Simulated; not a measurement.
LuSb:

```
Lu Sb
1.0
     0.00000    3.03933    3.03933
     3.03933    0.00000    3.03933
     3.03933    3.03933    0.00000
Lu Sb
1 1
Direct
  0.00000 0.00000 0.00000
  0.50000 0.50000 0.50000
```

The cell is a database's computed one.

- Program: an electronic-structure code
- Task: relaxation of cell and atoms
- Functional: RPBE
- Dispersion: D3(BJ)
- Potentials or basis: built-in PAW
- Cutoff: 420 eV (not typed: the program's choice for these potentials)
- k mesh: 8 × 8 × 8
- Occupations: fermi-dirac, width 0.05 eV
- Spin: no spin polarisation

At the start: volume 28.08 Å³/atom.

Task: How do energy, volume and symmetry change on relaxing?

Result: It ends after 8 steps and the volume is 21.86 Å³/atom (-22.1 %); space group Fm-3m (No. 225, to 0.05 Å).

The path:
| step | energy change (eV) | largest force (eV/Å) | volume (Å³) |
| --- | --- | --- | --- |
| 1 | 0.0000 | 0.0000 | 56.15 |
| 2 | -0.6281 | 0.0000 | 48.33 |
| 3 | -0.7319 | 0.0000 | 41.74 |
| 4 | -0.7622 | 0.0000 | 44.05 |
| 5 | -0.7630 | 0.0000 | 43.75 |
| 6 | -0.7603 | 0.0000 | 43.75 |
| 7 | -0.7603 | 0.0000 | 43.72 |
| 8 | -0.7603 | 0.0000 | 43.72 |

Final structure:
```
Lu Sb
1.0
     0.00000    2.79614    2.79614
     2.79614    0.00000    2.79614
     2.79614    2.79614    0.00000
Lu Sb
1 1
Direct
  0.00000 0.00000 0.00000
  0.50000 0.50000 0.50000
```

Caveat: the volume moved by over 15 %; the plane-wave basis is chosen anew once the cell has moved, so the energies of steps on either side of that aren't comparable; the PAW data sets come from PBE, with cores solved anew for the run's functional, which leaves a small shift of forces and pressure.

The RPBE+D3(BJ) cell relaxation behind this (2 atoms in its input) took 5.3 s (wall time) on 2 threads of Intel Xeon 6975P-C (Granite Rapids), with a peak memory of 0.44 GiB. The command was `dft run input.yaml --threads 2 --pin off --max-ram 5632MiB --backend cpu --events-out ev --progress --plain --runs-dir out`. The host was shared, and the program was a development build.
